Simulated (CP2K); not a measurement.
## YSi2 in CP2K: the effect of functional

Crystal: YSi2.

```
Y Si
1.0
     3.85000    0.00000    0.00000
    -1.92500    3.33420    0.00000
     0.00000    0.00000    4.14000
Y Si
1 2
Cartesian
  0.0000 0.0000 0.0000
  1.9250 1.1114 2.0700
  0.0000 2.2228 2.0700
```

Alike in all runs:

```yaml
Program: CP2K 2026.2
Potentials_or_basis: POTENTIAL_UZH Y GTH-PBE-q11, Si GTH-PBE-q4; TZVP-MOLOPT-PBE-GTH basis
Density_cutoff: 9184 eV
k_mesh: 8 × 8 × 7
Occupations: fermi-dirac, width 0.05 eV
Spin: no spin polarisation
```

Task: One run gave: pressure 7.3 GPa. Which functional did it use?
A. PW91
B. PBE
C. LDA
D. BLYP
E. optB88-vdW

Result: C.

| functional | pressure (GPa) |
| --- | --- |
| PBE | 10.3 |
| LDA | 7.3 |
| PBEsol | 8.4 |
| BLYP | 13.6 |
| optB88-vdW | 10.4 |
| PW91 | 10.3 |
| r2SCAN | 10.3 |

Caveats: the basis of atomic orbitals isn't converged, which shifts pressures, moduli and gaps; the potentials were made for another functional, which shifts forces and pressure (some runs).

Cost: 7 timed runs behind this (inputs of 3 atoms) needed 71 s to 3.5 min of wall time each (median 93 s), on one thread of Arm Neoverse V2. Among them: LDA band structure, 71 s; r2SCAN band structure, 3.5 min. This isn't a like-for-like benchmark. The hosts were shared with other jobs, which can slow a run.
